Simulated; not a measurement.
# In3Sb: altered inputs and their outcomes

This session on In3Sb sets out to alter the input in ways that users do by mistake, and trace each outcome to its cause.

Program: an electronic-structure code. Level of theory: DFT PBEsol, scalar-relativistic, plane waves, PAW. These are calculated values, not measurements.

1 further run of the same task is left out (it didn't finish). Runs told in other sessions of the task aren't counted.

## (1) The structure to begin with

It takes space group Pm-3m (No. 221, cubic). The conventional cell has a = 4.837 Å, b = 4.837 Å, c = 4.837 Å, α = 90.00°, β = 90.00°, γ = 90.00°. In (site symmetry 4/mmm) is surrounded by 8 In at 3.42 Å and 4 Sb at 3.42 Å. Sb (site symmetry m-3m) is surrounded by 12 In at 3.42 Å.

As a file:

```
In Sb
1.0
     4.83696    0.00000    0.00000
     0.00000    4.83696    0.00000
     0.00000    0.00000    4.83696
In Sb
3 1
Direct
  0.50000 0.50000 0.00000
  0.50000 0.00000 0.50000
  0.00000 0.50000 0.50000
  0.00000 0.00000 0.00000
```

The structure comes from the Materials Project (structure only); it is used as listed.

## (2) The base run, which the others are set against

input.yaml reads:

```yaml
crystal:
  lattice:
    - [4.836962, 0.0, 0.0]
    - [0.0, 4.836962, 0.0]
    - [0.0, 0.0, 4.836962]
  atoms:
    - { symbol: In, position: [0.5, 0.5, 0.0] }
    - { symbol: In, position: [0.5, 0.0, 0.5] }
    - { symbol: In, position: [0.0, 0.5, 0.5] }
    - { symbol: Sb, position: [0.0, 0.0, 0.0] }
basis:
  ecutwfc: 420
kpoints:
  mp_grid: { grid: [10, 10, 10] }
hamiltonian:
  xc: pbesol
scf:
  occupations: { method: gaussian, width: 0.1 }
output:
  forces: true
  stress: true
  eigenvalues: true
  populations: true
  write_density: true
  write_potential: true
  elf: true
  volumetric_format: npy
```

Its results, from an earlier run: -5746.0333 eV/atom at zero smearing, pressure -2.70 GPa, largest force 0.000 eV/Å, no gap on the mesh, in 7 SCF cycles and 16 s.

Besides its fault, a trial may differ from the base in small things (no populations, a cap on cycles, a coarser mesh, a wider smearing) that keep it short.

## (3) Trial 1: the input is changed

Changes to input.yaml since step 2:

```diff
@@ -8,3 +8,3 @@
     - { symbol: In, position: [0.5, 0.0, 0.5] }
-    - { symbol: In, position: [0.0, 0.5, 0.5] }
+    - { symbol: In, position: [0.0, 0.5, 0.5], spin: 2.0 }
     - { symbol: Sb, position: [0.0, 0.0, 0.0] }
@@ -23,5 +23,3 @@
   populations: true
-  write_density: true
-  write_potential: true
-  elf: true
-  volumetric_format: npy
+magnetization:
+  spin_polarized: false
```

Started as:

```console
dft run input.yaml --threads 1 --pin off --max-ram 2560MiB --backend cpu --events-out ev --progress --plain --runs-dir out
```

Output:

```text
Error: inconsistent input (magnetization.spin_polarized): false but per-atom `spin:`, `per_species`, `initial_magnetization`, `magnetic_field`, or `spin_locking` is set
```

It took 0.05 s on 1 thread of Intel Xeon at 2.50GHz (Skylake/Cascade Lake), shared host; peak memory 0.038 GiB.

Cause: The program refused the input before any cycle. The fault is starting moments without spin polarisation. Moments need two spin channels. The cure is the moments removed, as the crystal is non-magnetic.

## (4) Trial 2: the input is changed

Changes to input.yaml since step 2:

```diff
@@ -18,2 +18,3 @@
   occupations: { method: gaussian, width: 0.1 }
+  n_extra_bands: 0
 output:
@@ -22,6 +23 @@
   eigenvalues: true
-  populations: true
-  write_density: true
-  write_potential: true
-  elf: true
-  volumetric_format: npy
```

Started as:

```console
dft run input.yaml --threads 1 --pin off --max-ram 2560MiB --backend cpu --events-out ev --progress --plain --runs-dir out
```

Output:

```text
Error: inconsistent input (scf.n_extra_bands, scf.occupations.method): n_bands = 27 leaves no empty band above the 27 bands per channel that the deck's 54 electrons occupy, and the occupations search for the Fermi level (a smearing at a finite width, or tetrahedra): a level found among occupied bands alone can fill a metal as an insulator; raise scf.n_extra_bands until at least 28 bands are solved (omitted, it auto-derives to 33) (see scf.n_extra_bands in the input reference)
```

Run time: 0.46 s. Hardware: 1 thread of Intel Xeon at 2.50GHz (Skylake/Cascade Lake), shared host; peak memory 0.09 GiB.

What went wrong: The program refused the input before any cycle. The fault is no empty bands beside a smearing. A smearing spreads electrons over states above the Fermi level, and these must be among the bands solved. The cure is more bands, as the default count gives.

## (5) Trial 3: an altered input

input.yaml reads:

```yaml
crystal:
  lattice:
    - [4.836962, 0.0, 0.0]
    - [0.0, 4.836962, 0.0]
    - [0.0, 0.0, 4.836962]
  atoms:
    - { symbol: In, position: [0.4694231943, 0.5165269644, 0.0089933917] }
    - { symbol: In, position: [0.507011649, -0.0226576463, 0.4560337933] }
    - { symbol: In, position: [-0.0284791342, 0.5152556795, 0.509979342] }
    - { symbol: Sb, position: [0.0243589642, -0.0034876697, 0.0041624524] }
basis:
  ecutwfc: 420
kpoints:
  mp_grid: { grid: [4, 4, 4] }
hamiltonian:
  xc: pbesol
scf:
  occupations: { method: gaussian, width: 0.1 }
output:
  forces: true
  stress: true
  eigenvalues: true
relax:
  adjacent_minimum: "off"
  f_tol: 0.005
  max_steps: 3
  cell: { stress_tol: 0.05 }
```

Started as:

```console
dft run input.yaml --threads 1 --pin off --max-ram 2560MiB --backend cpu --events-out ev --progress --plain --runs-dir out
```

Output:

```text
Warning: RAYON_NUM_THREADS=1 ignored (pool sized by the plan → 1); use --threads N
Engine: dft, x86_64-unknown-linux-gnu
Pseudopotentials: kind: paw
Pseudopotential: In, paw, valence charge 13, recommended cutoff 420 eV (normal), In.paw
Pseudopotential: Sb, paw, valence charge 15, recommended cutoff 420 eV (normal), Sb.paw
Functional definition: PBEsol
  exchange = pbesol_x
  correlation = pbesol_c
Crystal: 4 atoms, lattice volume = 113.167 Å³
Basis set: ecut = 420 eV, 2205 PW (Γ), exchange–correlation on 72×72×72 points (8 copies of the dense FFT grid, shifted against one another)
Bands: 33, of which v1, the nominal top of the filled ones, is band 27 counted from 1 (26 counted from 0)
Symmetry: 1 space group operations
Space group: P1 (ITA 1), of the structure as read, at distance tolerance 4.8e-5 Å
k-points: 36 of 64 (time reversal used)
Non-local potential: In, projectors of the file, l = 0: 2, l = 1: 2, l = 2: 2, l = 3: 2
Non-local potential: Sb, projectors of the file, l = 0: 2, l = 1: 2, l = 2: 2, l = 3: 2
PAW form: soft (Blöchl's): semilocal exchange-correlation on the pseudo side does not see the compensation charge
PAW frozen core: In, regenerated for the run's functional, and the local potential with it (the file was generated under x = pbe(κ = 0.804, μ = 0.2195149727645171), c = pbe(β = 0.06672455060314922))
PAW frozen core: Sb, regenerated for the run's functional, and the local potential with it (the file was generated under x = pbe(κ = 0.804, μ = 0.2195149727645171), c = pbe(β = 0.06672455060314922))
PAW one-centre angular grid: In, 590 points (default); XC on 64 Gauss nodes
PAW one-centre angular grid: Sb, 590 points (default); XC on 64 Gauss nodes
Initial density: superposition of atomic densities (neutral atoms: chi_scale 0, normalization atom), corrected by the library's trained network
Initial wavefunctions: pseudopotential atomic-orbital guess
Functional: x = pbesol(κ = 0.804, μ = 0.12345679012345678), c = pbesol(β = 0.046)
SCF iter   1: F=—  HF=-22984.046981 eV  |F-HF|=—  |Δ(HF+E_count)|=         —  Δρ=2.79e-3  dr2=9.48e-3  ethr=1.77e-3  ⟨swp⟩=7.4  Hψ=5078  notcnv=0  defer=1
preconditioner: auto → Kerker (q_TF=auto, 2.412 Å⁻¹)  [metal: Δε(μ)=0.007 eV  Ē_g=13.787 eV  σ=0.100 eV  W_gap=0.04  n_scr=26 (ndim 8)  ℏωp=23.2 eV  f_vac=0.000  D(μ)=4.16/eV (n_scr^D=26)]
SCF iter   2: F=—  HF=-22984.038832 eV  |F-HF|=—  |Δ(HF+E_count)|=   8.15e-3  Δρ=1.66e-3  dr2=3.77e-3  ethr=1.76e-5  ⟨swp⟩=2.5  Hψ=2322  notcnv=0  defer=3
SCF iter   3: F=—  HF=-22984.037720 eV  |F-HF|=—  |Δ(HF+E_count)|=   1.11e-3  Δρ=6.82e-4  dr2=3.48e-4  ethr=6.98e-6  ⟨swp⟩=2.1  Hψ=2130  notcnv=0  defer=3
SCF iter   4: F=—  HF=-22984.037593 eV  |F-HF|=—  |Δ(HF+E_count)|=   1.28e-4  Δρ=2.70e-4  dr2=1.08e-4  ethr=6.44e-7  ⟨swp⟩=2.0  Hψ=2125  notcnv=0  defer=3
SCF iter   5: F=—  HF=-22984.037565 eV  |F-HF|=—  |Δ(HF+E_count)|=   2.78e-5  Δρ=1.69e-4  dr2=3.35e-5  ethr=2.00e-7  ⟨swp⟩=2.3  Hψ=1781  notcnv=0  defer=3
SCF iter   6: F=—  HF=-22984.037555 eV  |F-HF|=—  |Δ(HF+E_count)|=   9.73e-6  Δρ=3.70e-5  dr2=1.73e-6  ethr=6.20e-8  ⟨swp⟩=2.1  Hψ=2061  notcnv=0  defer=3
SCF iter   7: F=-22984.037554 eV  HF=-22984.037554 eV  |F-HF|=2.04e-8  |Δ(HF+E_count)|=   6.36e-7  Δρ=4.93e-6  dr2=3.76e-8  ethr=1.85e-10  ⟨swp⟩=7.1  Hψ=6055  notcnv=0
SCF 1 converged in 7 iterations: F = -22984.037554 eV  dr2 = 3.76e-8
relax step   1: F+E_penalty+E_count = -22984.03755447 eV  Δ(F+E_penalty+E_count) = +0.000e0 eV  max|allowed force component| = 2.978e-1 eV/Å  Δτ_max = 0.0000 Å  P = -2.213 GPa  Ω = 113.167 Å³  (7 SCF iters, dr2 threshold 1.00e-7 eV, accepted)
Crystal: 4 atoms, lattice volume = 106.076 Å³
Basis set: ecut = 420 eV, 2087 PW (Γ), exchange–correlation on 72×72×72 points (8 copies of the dense FFT grid, shifted against one another)
Initial density: handed on by an earlier stage of this run
Initial wavefunctions: those handed on with the density
iter 1 solved again at ethr=5.99e-5 eV; its pass at ethr=3.10e-3 eV (dr2=3.24e-2 eV) is discarded
SCF iter   1: F=—  HF=-22984.177027 eV  |F-HF|=—  |Δ(HF+E_count)|=         —  Δρ=3.80e-3  dr2=3.40e-2  ethr=5.99e-5  ⟨swp⟩=1.6  Hψ=6252  notcnv=0
preconditioner: auto → Kerker (q_TF=auto, 2.438 Å⁻¹)  [metal: Δε(μ)=0.020 eV  Ē_g=14.017 eV  σ=0.100 eV  W_gap=0.11  n_scr=26 (ndim 8)  ℏωp=23.9 eV  f_vac=0.000  D(μ)=3.39/eV (n_scr^D=26)]
SCF iter   2: F=—  HF=-22984.171565 eV  |F-HF|=—  |Δ(HF+E_count)|=   5.46e-3  Δρ=2.24e-3  dr2=1.27e-2  ethr=5.99e-5  ⟨swp⟩=1.0  Hψ=1188  notcnv=0
SCF iter   3: F=—  HF=-22984.168647 eV  |F-HF|=—  |Δ(HF+E_count)|=   2.92e-3  Δρ=3.59e-4  dr2=2.77e-4  ethr=2.36e-5  ⟨swp⟩=2.0  Hψ=1344  notcnv=0
SCF iter   4: F=—  HF=-22984.168637 eV  |F-HF|=—  |Δ(HF+E_count)|=   9.48e-6  Δρ=1.51e-4  dr2=4.90e-5  ethr=5.12e-7  ⟨swp⟩=2.3  Hψ=1607  notcnv=0
SCF iter   5: F=—  HF=-22984.168626 eV  |F-HF|=—  |Δ(HF+E_count)|=   1.15e-5  Δρ=3.35e-5  dr2=3.18e-6  ethr=9.08e-8  ⟨swp⟩=2.0  Hψ=1441  notcnv=0
SCF iter   6: F=-22984.168625 eV  HF=-22984.168625 eV  |F-HF|=1.19e-7  |Δ(HF+E_count)|=   6.61e-7  Δρ=1.26e-5  dr2=2.19e-7  ethr=7.41e-10  ⟨swp⟩=7.1  Hψ=5503  notcnv=0
SCF 2 converged in 6 iterations: F = -22984.168625 eV  dr2 = 2.19e-7
relax step   2: F+E_penalty+E_count = -22984.16862476 eV  Δ(F+E_penalty+E_count) = -1.311e-1 eV  max|allowed force component| = 1.848e-1 eV/Å  Δτ_max = 0.0877 Å  P = -0.893 GPa  Ω = 106.076 Å³  energy of the carried Pulay correction = +1.591e-3 eV  (6 SCF iters, dr2 threshold 4.00e-7 eV, accepted)
Crystal: 4 atoms, lattice volume = 99.049 Å³
Basis set: ecut = 420 eV, 1919 PW (Γ), exchange–correlation on 72×72×72 points (8 copies of the dense FFT grid, shifted against one another)
iter 1 solved again at ethr=4.91e-5 eV; its pass at ethr=3.10e-3 eV (dr2=2.65e-2 eV) is discarded
SCF iter   1: F=—  HF=-22984.170729 eV  |F-HF|=—  |Δ(HF+E_count)|=         —  Δρ=4.78e-3  dr2=2.69e-2  ethr=4.91e-5  ⟨swp⟩=1.4  Hψ=7085  notcnv=0
preconditioner: auto → Kerker (q_TF=auto, 2.466 Å⁻¹)  [metal: Δε(μ)=0.070 eV  Ē_g=14.237 eV  σ=0.100 eV  W_gap=0.36  n_scr=26 (ndim 8)  ℏωp=24.7 eV  f_vac=0.000  D(μ)=1.28/eV (n_scr^D=6)]
SCF iter   2: F=—  HF=-22984.165729 eV  |F-HF|=—  |Δ(HF+E_count)|=   5.00e-3  Δρ=2.63e-3  dr2=9.81e-3  ethr=4.91e-5  ⟨swp⟩=1.0  Hψ=1188  notcnv=0
SCF iter   3: F=—  HF=-22984.163518 eV  |F-HF|=—  |Δ(HF+E_count)|=   2.21e-3  Δρ=4.90e-4  dr2=5.16e-4  ethr=1.82e-5  ⟨swp⟩=2.7  Hψ=1790  notcnv=0
SCF iter   4: F=—  HF=-22984.163410 eV  |F-HF|=—  |Δ(HF+E_count)|=   1.09e-4  Δρ=1.29e-4  dr2=2.70e-5  ethr=9.56e-7  ⟨swp⟩=2.1  Hψ=1412  notcnv=0
SCF iter   5: F=—  HF=-22984.163405 eV  |F-HF|=—  |Δ(HF+E_count)|=   4.54e-6  Δρ=3.02e-5  dr2=1.46e-6  ethr=5.00e-8  ⟨swp⟩=2.4  Hψ=1764  notcnv=0
SCF iter   6: F=—  HF=-22984.163406 eV  |F-HF|=—  |Δ(HF+E_count)|=   1.28e-6  Δρ=8.54e-6  dr2=8.68e-8  ethr=2.70e-9  ⟨swp⟩=2.7  Hψ=2131  notcnv=0
SCF iter   7: F=—  HF=-22984.163406 eV  |F-HF|=—  |Δ(HF+E_count)|=   2.19e-8  Δρ=2.84e-6  dr2=1.37e-8  ethr=1.61e-10  ⟨swp⟩=2.0  Hψ=2158  notcnv=0
SCF iter   8: F=—  HF=-22984.163406 eV  |F-HF|=—  |Δ(HF+E_count)|=   2.43e-9  Δρ=7.11e-7  dr2=1.19e-9  ethr=2.54e-11  ⟨swp⟩=2.9  Hψ=1965  notcnv=0
SCF iter   9: F=—  HF=-22984.163406 eV  |F-HF|=—  |Δ(HF+E_count)|=  2.80e-10  Δρ=1.78e-7  dr2=4.68e-11  ethr=2.21e-12  ⟨swp⟩=2.0  Hψ=1394  notcnv=0
SCF iter  10: F=-22984.163406 eV  HF=-22984.163406 eV  |F-HF|=0.00e0  |Δ(HF+E_count)|=  1.46e-11  Δρ=6.81e-8  dr2=5.64e-12  ethr=1.00e-12  ⟨swp⟩=4.5  Hψ=4161  notcnv=0
SCF 3 converged in 10 iterations: F = -22984.163406 eV  dr2 = 5.64e-12
relax step   3: F+E_penalty+E_count = -22984.16340646 eV  Δ(F+E_penalty+E_count) = +5.218e-3 eV  max|allowed force component| = 2.054e-1 eV/Å  Δτ_max = 0.1592 Å  P = +2.372 GPa  Ω = 99.049 Å³  energy of the carried Pulay correction = +3.353e-3 eV  (10 SCF iters, rejected (line search))
Step failed. What follows is not a result of the run: it is the report of the last solve that finished, which converged after 10 SCF iterations.
Free energy (F): -22984.163406 eV
Harris-Foulkes:  -22984.163406 eV  (|F-HF|=0.00e0)
Internal energy: -22984.156732 eV  (E = F + TS)
E sigma→0 (E₀):  -22984.160069 eV
Entropy (-TS):   -0.006675 eV (-1.669 meV/atom)
Fermi energy:    11.553292 eV
--- Per-component energies (eV) ---
  E_band       = -175.276842
  E_kinetic    = 935.619437
  E_local      = -4524.285089  (includes V_loc(G=0)·N_el)
  E_nonlocal   = 1466.317369
  E_hartree    = 1868.589019
  E_xc         = -781.629696
  E_vxc        = -400.481573  (∫ρ·V_xc dr)
  E_paw        = -16743.827202  (= ΣΔE_a)
  E_vpaw       = -1389.625080  (= ΣTr[D̂ρ^β])
  E_aug_tail   = 0.000046  (compensation charges beyond the density's cutoff)
  E_ewald      = -5205.980181
  E_core_change = 1.039565  (= ΣΔE_core)
  E_smearing   = -0.006675  (= −TS)
  E_closure    = 0.000000  (closes the sum)
  Σ components = -22984.163406   (vs F -22984.163406, Δ=0.00e0)
--- Forces (eV/Å), atoms counted from 1 ---
  atom   1  In    -0.11191489     0.14746035     0.15949467
  atom   2  In    -0.12991941    -0.20544893    -0.09757500
  atom   3  In     0.13354418     0.18616963    -0.16229752
  atom   4  Sb     0.10828973    -0.12818096     0.10037750
  max |Σ_I F_I| component: 3.88e-7 eV/Å
--- Stress (GPa, compression-positive) ---
        2.530091       0.332152      -0.605917
        0.332152       1.660656       0.010923
       -0.605917       0.010923       2.797410
  P = ⅓ Tr σ = 2.3294 GPa (23.294 kbar)
--- Band table (eV; the first three rows and the last of 36) ---
  k-point 0: bands = ["-17.6757", "-17.6739", "-17.6698", "-17.6666", "-17.6635", "-3.4840", "-3.4707", "-3.4561", "-3.4201", "-3.3023", "-3.2578", "-3.1160", "-3.1006", "-3.0936", "-3.0155", "-2.9975", "-2.9045", "-2.8612", "-2.8587", "-2.8380", "-0.0083", "5.9878", "7.7644", "7.9698", "8.1791", "8.8982", "9.4271", "13.6191", "13.6978", "13.8732", "15.3076", "15.3558", "15.6198"]
  k-point 1: bands = ["-17.6749", "-17.6740", "-17.6698", "-17.6665", "-17.6632", "-3.4451", "-3.4175", "-3.3967", "-3.3571", "-3.2795", "-3.2189", "-3.1302", "-3.1094", "-3.1024", "-3.0554", "-3.0086", "-2.9496", "-2.9443", "-2.9287", "-2.8571", "0.3714", "4.4748", "7.3587", "8.2822", "8.6724", "9.4812", "11.7248", "12.3382", "12.6937", "13.0536", "13.6595", "15.1300", "15.3848"]
  k-point 2: bands = ["-17.6742", "-17.6741", "-17.6697", "-17.6665", "-17.6629", "-3.4307", "-3.3269", "-3.2635", "-3.2527", "-3.2391", "-3.1533", "-3.1513", "-3.1383", "-3.1352", "-3.1241", "-3.0728", "-3.0639", "-3.0159", "-3.0005", "-2.8572", "1.0220", "3.0280", "7.5050", "9.2693", "9.5852", "9.8442", "10.6790", "11.0125", "11.6838", "12.2756", "16.0915", "16.3465", "16.4385"]
  k-point 35: bands = ["-17.6748", "-17.6734", "-17.6705", "-17.6674", "-17.6600", "-3.4474", "-3.3591", "-3.3543", "-3.3140", "-3.3031", "-3.2581", "-3.2375", "-3.0976", "-3.0580", "-3.0562", "-3.0497", "-3.0458", "-2.9055", "-2.8986", "-2.8785", "2.6068", "6.4427", "6.5946", "6.7079", "6.7648", "6.7919", "6.9996", "7.7728", "16.9015", "17.2537", "17.6163", "19.6161", "19.6802"]
End of that report.
Error: variable-cell relaxation did not converge after 3 steps: max|allowed force component| = 1.85e-1 eV/Å (threshold 5.0e-3), largest principal stress residual = 1.33e0 GPa on the free part of the cell (threshold 5.0e-2). Raise `relax.max_steps` over both its present limit and 3, loosen the thresholds, or start from a cell closer to the target (`relax.cell.p_target` or `relax.cell.sigma_target`). Where this run's directory can be resumed (`checkpoint.write`), a resume goes on for up to `relax.max_steps` more
```

It took 78 s on 1 thread of Intel Xeon at 2.50GHz (Skylake/Cascade Lake), shared host; peak memory 0.43 GiB.

**Diagnosis.** The run did not converge. The fault is a relaxation cut at too few steps. Forces or stress still stood over their tolerances at the last step allowed. The cure is more steps.

(Part 1 of 2 ends here.)
